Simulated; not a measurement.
# GaSiH3 (singlet): PBE, r2SCAN, PBE0, B3LYP, wB97M-V, B2PLYP over vertical spin and charge gaps and displaced geometries, cc-pVDZ, part 2 of 3

Gaussian basis; cc-pVDZ, all electrons in the functionals, frozen cores in the correlation of double hybrids and RPA. The steps go on from the part before.

### Step 14. PBE0, charge 1, doublet

File in.yaml:

```yaml
crystal:
  periodic: [false, false, false]
  atoms:
    - {symbol: Si, position_ang: [0.000000, -0.091539, 1.814482]}
    - {symbol: Ga, position_ang: [0.000000, 0.015718, -0.713702]}
    - {symbol: H, position_ang: [0.000000, 1.431644, 1.919982]}
    - {symbol: H, position_ang: [0.000000, 1.356491, -1.553803]}
    - {symbol: H, position_ang: [0.000000, -1.324715, -1.555955]}
basis:
  gaussian: {orbitals: cc-pVDZ}
total_charge: 1
magnetization: {spin_polarized: true, initial_magnetization: 1}
hamiltonian: {xc: {name: PBE0}}
output: {orbitals: {seedname: orbitals}}
```

Launch:

```console
dft run in.yaml --threads 1 --pin off --events-out ev --progress --plain --max-ram 2393MiB
```

The log of the run, shortened:

```text
Functional definition: PBE0
  name "PBE0"
  cite "Adamo & Barone, J. Chem. Phys. 110, 6158 (1999) doi:10.1063/1.478522"
  cite "Perdew, Burke & Ernzerhof, Phys. Rev. Lett. 77, 3865 (1996) doi:10.1103/PhysRevLett.77.3865"
  parent pbe
[...]
636 factors; integrals over basis functions are off by at most 1.3e-3 eV
[...]
mean field -60282.27575377 eV, -2215.3327731570 hartree, gradient 4.8e-5 eV, S^2 0.757985; 1 other end points of the search recorded, 0 dependent functions left out
reference -60282.27578347 eV, -2215.3327742483 hartree; 24, 23 occupied and 36, 37 virtual orbitals, 636 factors
Total energy: -60282.27578347 eV, -2215.3327742483 hartree
```

Run time: 3.7 s. Hardware: 1 thread of AMD EPYC, shared host.

From the report: ⟨S²⟩ of the determinant 0.758 (pure doublet: 0.75).

From charge 0, singlet: +190.9 kcal/mol.

Orbitals, density, ELF and potential are computed afterwards from the orbital file.

Frontier orbitals at PBE0/cc-pVDZ (alpha spin), with the share of their density that lies nearest to each atom:

```csv
orbital,energy (eV),lies on
HOMO-1,-13.59,H5 40 %; H4 30 %; Ga2 11 %
HOMO,-13.34,Si1 54 %; Ga2 18 %; H5 14 %
LUMO,-9.96,Si1 77 %; Ga2 11 %; H3 10 %
```

ELF in a plane through or near 5 of the atoms.

Ten even steps from ' ' (0.00) to '@' (1.00):
```
                                                        
                                                        
                                ..::----::..            
              ..::..          --++##%%%%%%**--..        
          ::##@@@@%%++      ::**%%@@@@@@@@@@##--        
        --%%@@@@@@@@@@==....==%%@@@@%%@@@@@@%%++..      
        ##@@@@@@@@@@@@**----**@@##....::**@@%%++..      
        %%@@@@@@@@@@%%--::--**@@==**++%%::****--..      
        **@@@@@@@@**..====..--%%==--++----##++--        
        ..++%%%%++::--++++--::####----++@@@@%%++..      
          ..::--::..--++**--::++==**@@@@@@@@@@##::      
              ..::::::::--::--::..**@@@@@@@@@@@@--      
              --%%%%@@####++++..  ==@@@@@@@@@@@@::      
            ::##@@@@@@@@@@@@##    ..**@@@@@@%%++        
            --%%@@@@@@@@@@@@**        --++++::          
            ..**@@@@@@@@@@%%++                          
              ..**%%@@%%##==..                          
                    ....                                
                                                        
                                                        
```
The map spans 9.6 Å across and 8.2 Å up, centred on the molecule. Atoms in the plane (x, y in Å): Si1 (1.6, 0.9), Ga2 (-0.7, 0.0), H3 (2.2, -0.5), H4 (-1.1, -1.5), H5 (-2.0, 1.1).

log10 of the density (e/Å³) in the same plane.

Ten even steps from '0' (-4.0) to '9' (1.9):
```
0000000000000000000000000000
0000000000000011111111100000
0000001111111122222222110011
0000011222222223333333221111
0000123333333334445444332111
0001234444444445555555432211
0011334566555455667665432211
0012345666665556689865443211
0011345566687666678865443210
0011234556799765566666543210
0001234456799765556666543210
0000123455677655456666542210
0000123455666554445555432100
0000113456666543334444321100
0000112345655443222332211000
0000012234444332211111100000
0000001223333221100000000000
0000000112222110000000000000
0000000000110000000000000000
0000000000000000000000000000
```
The map spans 9.6 Å across and 8.2 Å up, centred on the molecule. Atoms in the plane (x, y in Å): Si1 (1.6, 0.9), Ga2 (-0.7, 0.0), H3 (2.2, -0.5), H4 (-1.1, -1.5), H5 (-2.0, 1.1).

On the surface of density 0.002 e/bohr³ the electrostatic potential runs from 3.82 to 8.73 V.

The spin density lies nearest to Si1 64 %; Ga2 15 %; H4 11 %; H3 7 %.

### Step 15. PBE0, displaced geometry v1

File in.yaml:

```yaml
crystal:
  periodic: [false, false, false]
  atoms:
    - {symbol: Si, position_ang: [0.001641, -0.080578, 1.823726]}
    - {symbol: Ga, position_ang: [0.000808, 0.010537, -0.715611]}
    - {symbol: H, position_ang: [0.048772, 1.485773, 1.875459]}
    - {symbol: H, position_ang: [-0.054005, 1.347806, -1.568523]}
    - {symbol: H, position_ang: [-0.096389, -1.317221, -1.622165]}
basis:
  gaussian: {orbitals: cc-pVDZ}
magnetization: {spin_polarized: true, initial_magnetization: 0}
hamiltonian: {xc: {name: PBE0}}
output: {orbitals: {seedname: orbitals}}
```

The command is unchanged.

The log of the run, shortened:

```text
Functional definition: PBE0
  name "PBE0"
  cite "Adamo & Barone, J. Chem. Phys. 110, 6158 (1999) doi:10.1063/1.478522"
  cite "Perdew, Burke & Ernzerhof, Phys. Rev. Lett. 77, 3865 (1996) doi:10.1103/PhysRevLett.77.3865"
  parent pbe
[...]
637 factors; integrals over basis functions are off by at most 1.2e-3 eV
[...]
mean field -60290.52185081 eV, -2215.6358116339 hartree, gradient 2.7e-5 eV, S^2 0.401262; 5 other end points of the search recorded, 0 dependent functions left out
reference -60290.52187957 eV, -2215.6358126908 hartree; 24, 24 occupied and 36, 36 virtual orbitals, 637 factors
Total energy: -60290.52187957 eV, -2215.6358126908 hartree
```

Run time: 8 s. Hardware: 1 thread of AMD EPYC, shared host.

From the report: ⟨S²⟩ of the determinant 0.401 (pure singlet: 0.00).

From charge 0, singlet: +0.7 kcal/mol.

The fields below are evaluated on a grid from the run's orbitals.

Frontier orbitals at PBE0/cc-pVDZ (alpha spin), with the share of their density that lies nearest to each atom:

```csv
orbital,energy (eV),lies on
HOMO,-6.44,"Si1 57 %; Ga2 21 %; H3, H4 about 9 % each"
LUMO,-3.53,Si1 62 %; Ga2 21 %; H3 10 %
```

ELF in a plane through or near 5 of the atoms.

Ten even steps from ' ' (0.00) to '@' (1.00):
```
                                                        
                                                        
                ..::--::::                              
              ::##@@@@@@%%++..                          
            --##@@@@@@@@@@%%==          ..              
            ++@@@@@@@@@@@@@@++      ..==####==..        
            --%%@@@@@@@@@@%%++    ::##@@@@@@@@**..      
            ..==%%@@@@##**==--..  ==@@@@@@@@@@@@--      
              ..----::::::::::--::**@@@@@@@@@@%%--      
        ..::====--::--**##--::******%%@@@@@@@@**..      
        ==**%%%%++::--++**--::%%##==--**@@@@##==..      
      ..%%@@@@@@@@**::====..==%%++--++==--**++--..      
      --@@@@@@@@@@@@##::::==##%%==**--##..####**--..    
      ::@@@@@@@@@@@@@@==--==**%%**..::::++@@@@%%++::    
        ++@@@@@@@@@@%%::..::--##%%%%%%@@@@@@@@%%++::..  
        ..==%%@@%%##--      ..++##@@@@@@@@@@@@##--......
            ..::::..          --++%%%%@@@@%%##++..      
                              ..::==******++--..        
                                    ......              
                                                        
```
The map spans 9.6 Å across and 8.2 Å up, centred on the molecule. Atoms in the plane (x, y in Å): Si1 (1.6, -0.9), Ga2 (-0.7, 0.0), H3 (2.2, 0.5), H4 (-1.1, 1.5), H5 (-2.0, -1.0).

On the surface of density 0.002 e/bohr³ the electrostatic potential runs from -0.42 V near Si1 to 2.56 V near Ga2.

The spin density lies nearest to Si1 70 % (both signs); Ga2 18 % (both signs); H3 8 % (both signs).

### Step 16. PBE0, displaced geometry v2

File in.yaml:

```yaml
crystal:
  periodic: [false, false, false]
  atoms:
    - {symbol: Si, position_ang: [0.116022, -0.095312, 1.807027]}
    - {symbol: Ga, position_ang: [-0.048853, 0.020319, -0.709563]}
    - {symbol: H, position_ang: [0.027768, 1.403821, 1.915941]}
    - {symbol: H, position_ang: [0.110876, 1.273398, -1.539630]}
    - {symbol: H, position_ang: [0.007818, -1.426941, -1.644665]}
basis:
  gaussian: {orbitals: cc-pVDZ}
magnetization: {spin_polarized: true, initial_magnetization: 0}
hamiltonian: {xc: {name: PBE0}}
output: {orbitals: {seedname: orbitals}}
```

The command is unchanged.

The log of the run, shortened:

```text
Functional definition: PBE0
  name "PBE0"
  cite "Adamo & Barone, J. Chem. Phys. 110, 6158 (1999) doi:10.1063/1.478522"
  cite "Perdew, Burke & Ernzerhof, Phys. Rev. Lett. 77, 3865 (1996) doi:10.1103/PhysRevLett.77.3865"
  parent pbe
[...]
636 factors; integrals over basis functions are off by at most 1.3e-3 eV
[...]
mean field -60290.37809673 eV, -2215.6305287686 hartree, gradient 2.3e-5 eV, S^2 0.430310; 5 other end points of the search recorded, 0 dependent functions left out
reference -60290.37812550 eV, -2215.6305298260 hartree; 24, 24 occupied and 36, 36 virtual orbitals, 636 factors
Total energy: -60290.37812550 eV, -2215.6305298260 hartree
```

Run time: 9 s. Hardware: 1 thread of AMD EPYC, shared host.

From the report: ⟨S²⟩ of the determinant 0.430 (pure singlet: 0.00).

From charge 0, singlet: +4.0 kcal/mol.

Orbitals, density, ELF and potential are computed afterwards from the orbital file.

Frontier orbitals at PBE0/cc-pVDZ (alpha spin), with the share of their density that lies nearest to each atom:

```csv
orbital,energy (eV),lies on
HOMO-1,-7.68,H5 41 %; Si1 22 %; H3 19 %
HOMO,-6.44,"Si1 57 %; Ga2 21 %; H3, H4 about 9 % each"
LUMO,-3.51,Si1 63 %; Ga2 20 %; H3 11 %
```

ELF in a plane through or near 5 of the atoms.

Ten even steps from '0' (0.00) to '9' (1.00):
```
0000000000000000000000000000
0000000000000000000000000000
0000000001222000000000000000
0000000168998410000000000000
0000002699999840000000000000
0000003899999950001255310000
0000002699999850015999850000
0000000378875431148999982000
0000001133233123369999983000
0000245532366326668999961000
0001689962266328734799741000
0003999996233148447436531000
0004999999732478376617752100
0003999999943468622169874100
0000799999721137888899984100
0000258997300015799999873000
0000001331000003689998740000
0000000000000001256665200000
0000000000000000001110000000
0000000000000000000000000000
```
The map spans 9.7 Å across and 8.2 Å up, centred on the molecule. Atoms in the plane (x, y in Å): Si1 (1.6, -0.9), Ga2 (-0.7, 0.0), H3 (2.2, 0.4), H4 (-1.1, 1.5), H5 (-2.1, -1.0).

On the surface of density 0.002 e/bohr³ the electrostatic potential runs from -0.55 to 2.56 V.

The spin density lies nearest to Si1 69 % (both signs); Ga2 17 % (both signs); H3 9 % (both signs).

### Step 17. B3LYP, charge 0, singlet

File in.yaml:

```yaml
crystal:
  periodic: [false, false, false]
  atoms:
    - {symbol: Si, position_ang: [0.000000, -0.091539, 1.814482]}
    - {symbol: Ga, position_ang: [0.000000, 0.015718, -0.713702]}
    - {symbol: H, position_ang: [0.000000, 1.431644, 1.919982]}
    - {symbol: H, position_ang: [0.000000, 1.356491, -1.553803]}
    - {symbol: H, position_ang: [0.000000, -1.324715, -1.555955]}
basis:
  gaussian: {orbitals: cc-pVDZ}
magnetization: {spin_polarized: true, initial_magnetization: 0}
hamiltonian: {xc: {name: B3LYP}}
```

Launched as before.

The log of the run, shortened:

```text
Functional definition: B3LYP
  name "B3LYP"
  cite "Stephens, Devlin, Chabalowski & Frisch, J. Phys. Chem. 98, 11623 (1994) doi:10.1021/j100096a001"
  cite "Becke, Phys. Rev. A 38, 3098 (1988) doi:10.1103/PhysRevA.38.3098"
  cite "Lee, Yang & Parr, Phys. Rev. B 37, 785 (1988) doi:10.1103/PhysRevB.37.785"
  cite "Vosko, Wilk & Nusair, Can. J. Phys. 58, 1200 (1980) doi:10.1139/p80-159"
[...]
636 factors; integrals over basis functions are off by at most 1.3e-3 eV
[...]
mean field -60302.87731595 eV, -2216.0898666028 hartree, gradient 1.4e-5 eV, S^2 0.295557; 6 other end points of the search recorded, 0 dependent functions left out
reference -60302.87755337 eV, -2216.0898753278 hartree; 24, 24 occupied and 36, 36 virtual orbitals, 636 factors
Total energy: -60302.87755337 eV, -2216.0898753278 hartree
```

Run time: 8.5 s. Hardware: 1 thread of AMD EPYC, shared host.

From the report: ⟨S²⟩ of the determinant 0.296 (pure singlet: 0.00).

### Step 18. B3LYP, charge 0, triplet

in.yaml: that of step 17 with these lines changed.

```diff
@@ -10,3 +10,3 @@
   gaussian: {orbitals: cc-pVDZ}
-magnetization: {spin_polarized: true, initial_magnetization: 0}
+magnetization: {spin_polarized: true, initial_magnetization: 2}
 hamiltonian: {xc: {name: B3LYP}}
```

Launched as before.

The log of the run, shortened:

```text
Functional definition: B3LYP
  name "B3LYP"
  cite "Stephens, Devlin, Chabalowski & Frisch, J. Phys. Chem. 98, 11623 (1994) doi:10.1021/j100096a001"
  cite "Becke, Phys. Rev. A 38, 3098 (1988) doi:10.1103/PhysRevA.38.3098"
  cite "Lee, Yang & Parr, Phys. Rev. B 37, 785 (1988) doi:10.1103/PhysRevB.37.785"
  cite "Vosko, Wilk & Nusair, Can. J. Phys. 58, 1200 (1980) doi:10.1139/p80-159"
[...]
636 factors; integrals over basis functions are off by at most 1.3e-3 eV
[...]
mean field -60302.46740412 eV, -2216.0748026210 hartree, gradient 4.6e-5 eV, S^2 2.004273; 0 other end points of the search recorded, 0 dependent functions left out
reference -60302.46764290 eV, -2216.0748113961 hartree; 25, 23 occupied and 35, 37 virtual orbitals, 636 factors
Total energy: -60302.46764290 eV, -2216.0748113961 hartree
```

It took 4.9 s on 1 thread of AMD EPYC, shared host.

From the report: ⟨S²⟩ of the determinant 2.004 (pure triplet: 2.00).

From charge 0, singlet: +9.5 kcal/mol.

### Step 19. B3LYP, charge 1, doublet

in.yaml: that of step 18 with these lines changed.

```diff
@@ -10,3 +10,4 @@
   gaussian: {orbitals: cc-pVDZ}
-magnetization: {spin_polarized: true, initial_magnetization: 2}
+total_charge: 1
+magnetization: {spin_polarized: true, initial_magnetization: 1}
 hamiltonian: {xc: {name: B3LYP}}
```

Same command.

The log of the run, shortened:

```text
Functional definition: B3LYP
  name "B3LYP"
  cite "Stephens, Devlin, Chabalowski & Frisch, J. Phys. Chem. 98, 11623 (1994) doi:10.1021/j100096a001"
  cite "Becke, Phys. Rev. A 38, 3098 (1988) doi:10.1103/PhysRevA.38.3098"
  cite "Lee, Yang & Parr, Phys. Rev. B 37, 785 (1988) doi:10.1103/PhysRevB.37.785"
  cite "Vosko, Wilk & Nusair, Can. J. Phys. 58, 1200 (1980) doi:10.1139/p80-159"
[...]
636 factors; integrals over basis functions are off by at most 1.3e-3 eV
[...]
mean field -60294.61040175 eV, -2215.7860631095 hartree, gradient 2.6e-5 eV, S^2 0.756123; 2 other end points of the search recorded, 0 dependent functions left out
reference -60294.61064130 eV, -2215.7860719128 hartree; 24, 23 occupied and 36, 37 virtual orbitals, 636 factors
Total energy: -60294.61064130 eV, -2215.7860719128 hartree
```

Run time: 4.4 s. Hardware: 1 thread of AMD EPYC, shared host.

From the report: ⟨S²⟩ of the determinant 0.756 (pure doublet: 0.75).

From charge 0, singlet: +190.6 kcal/mol.

### Step 20. B3LYP, displaced geometry v1

File in.yaml:

```yaml
crystal:
  periodic: [false, false, false]
  atoms:
    - {symbol: Si, position_ang: [0.001641, -0.080578, 1.823726]}
    - {symbol: Ga, position_ang: [0.000808, 0.010537, -0.715611]}
    - {symbol: H, position_ang: [0.048772, 1.485773, 1.875459]}
    - {symbol: H, position_ang: [-0.054005, 1.347806, -1.568523]}
    - {symbol: H, position_ang: [-0.096389, -1.317221, -1.622165]}
basis:
  gaussian: {orbitals: cc-pVDZ}
magnetization: {spin_polarized: true, initial_magnetization: 0}
hamiltonian: {xc: {name: B3LYP}}
```

Same command.

The log of the run, shortened:

```text
Functional definition: B3LYP
  name "B3LYP"
  cite "Stephens, Devlin, Chabalowski & Frisch, J. Phys. Chem. 98, 11623 (1994) doi:10.1021/j100096a001"
  cite "Becke, Phys. Rev. A 38, 3098 (1988) doi:10.1103/PhysRevA.38.3098"
  cite "Lee, Yang & Parr, Phys. Rev. B 37, 785 (1988) doi:10.1103/PhysRevB.37.785"
  cite "Vosko, Wilk & Nusair, Can. J. Phys. 58, 1200 (1980) doi:10.1139/p80-159"
[...]
637 factors; integrals over basis functions are off by at most 1.2e-3 eV
[...]
mean field -60302.85839458 eV, -2216.0891712552 hartree, gradient 1.1e-5 eV, S^2 0.232943; 5 other end points of the search recorded, 0 dependent functions left out
reference -60302.85863291 eV, -2216.0891800136 hartree; 24, 24 occupied and 36, 36 virtual orbitals, 637 factors
Total energy: -60302.85863291 eV, -2216.0891800136 hartree
```

It took 8 s on 1 thread of AMD EPYC, shared host.

From the report: ⟨S²⟩ of the determinant 0.233 (pure singlet: 0.00).

From charge 0, singlet: +0.4 kcal/mol.

### Step 21. B3LYP, displaced geometry v2

File in.yaml:

```yaml
crystal:
  periodic: [false, false, false]
  atoms:
    - {symbol: Si, position_ang: [0.116022, -0.095312, 1.807027]}
    - {symbol: Ga, position_ang: [-0.048853, 0.020319, -0.709563]}
    - {symbol: H, position_ang: [0.027768, 1.403821, 1.915941]}
    - {symbol: H, position_ang: [0.110876, 1.273398, -1.539630]}
    - {symbol: H, position_ang: [0.007818, -1.426941, -1.644665]}
basis:
  gaussian: {orbitals: cc-pVDZ}
magnetization: {spin_polarized: true, initial_magnetization: 0}
hamiltonian: {xc: {name: B3LYP}}
```

The command is unchanged.

The log of the run, shortened:

```text
Functional definition: B3LYP
  name "B3LYP"
  cite "Stephens, Devlin, Chabalowski & Frisch, J. Phys. Chem. 98, 11623 (1994) doi:10.1021/j100096a001"
  cite "Becke, Phys. Rev. A 38, 3098 (1988) doi:10.1103/PhysRevA.38.3098"
  cite "Lee, Yang & Parr, Phys. Rev. B 37, 785 (1988) doi:10.1103/PhysRevB.37.785"
  cite "Vosko, Wilk & Nusair, Can. J. Phys. 58, 1200 (1980) doi:10.1139/p80-159"
[...]
636 factors; integrals over basis functions are off by at most 1.3e-3 eV
[...]
mean field -60302.71440834 eV, -2216.0838798585 hartree, gradient 1.9e-5 eV, S^2 0.267487; 3 other end points of the search recorded, 0 dependent functions left out
reference -60302.71464678 eV, -2216.0838886212 hartree; 24, 24 occupied and 36, 36 virtual orbitals, 636 factors
Total energy: -60302.71464678 eV, -2216.0838886212 hartree
```

Run time: 6.5 s. Hardware: 1 thread of AMD EPYC, shared host.

From the report: ⟨S²⟩ of the determinant 0.267 (pure singlet: 0.00).

From charge 0, singlet: +3.8 kcal/mol.

### Step 22. wB97M-V, charge 0, singlet

File in.yaml:

```yaml
crystal:
  periodic: [false, false, false]
  atoms:
    - {symbol: Si, position_ang: [0.000000, -0.091539, 1.814482]}
    - {symbol: Ga, position_ang: [0.000000, 0.015718, -0.713702]}
    - {symbol: H, position_ang: [0.000000, 1.431644, 1.919982]}
    - {symbol: H, position_ang: [0.000000, 1.356491, -1.553803]}
    - {symbol: H, position_ang: [0.000000, -1.324715, -1.555955]}
basis:
  gaussian: {orbitals: cc-pVDZ}
magnetization: {spin_polarized: true, initial_magnetization: 0}
hamiltonian: {xc: {name: wB97M-V}}
output: {forces: true, orbitals: {seedname: orbitals}}
```

The command is unchanged.

The log of the run, shortened:

```text
Functional definition: wB97M-V
  name "wB97M-V"
  cite "Mardirossian & Head-Gordon, J. Chem. Phys. 144, 214110 (2016) doi:10.1063/1.4952647"
  cite "Becke, J. Chem. Phys. 107, 8554 (1997) doi:10.1063/1.475007"
  cite "Vydrov & Van Voorhis, J. Chem. Phys. 133, 244103 (2010) doi:10.1063/1.3521275"
  # Of w^i u^j: cxij and so on, Table III.
[...]
  gx(w, u) = 1 - cx + cx01*u + cx10*w
[...]
Atom 1 at     0.000000     0.015718    -0.713702 Å, force     0.000000     0.002612    -0.007167 eV/Å
Atom 2 at     0.000000     1.431644     1.919982 Å, force     0.000000     0.113327     0.002251 eV/Å
Atom 3 at     0.000000     1.356491    -1.553803 Å, force     0.000000    -0.060329     0.035053 eV/Å
Atom 4 at     0.000000    -1.324715    -1.555955 Å, force     0.000000     0.055507     0.025903 eV/Å
Dipole moment:    -0.000000     0.029738     0.077740 e Å
```

Run time: 19 s. Hardware: 1 thread of AMD EPYC, shared host; peak memory 0.28 GiB.

From the report: ⟨S²⟩ of the determinant 0.000 (pure singlet: 0.00).

(Continued in part 3 of 3.)
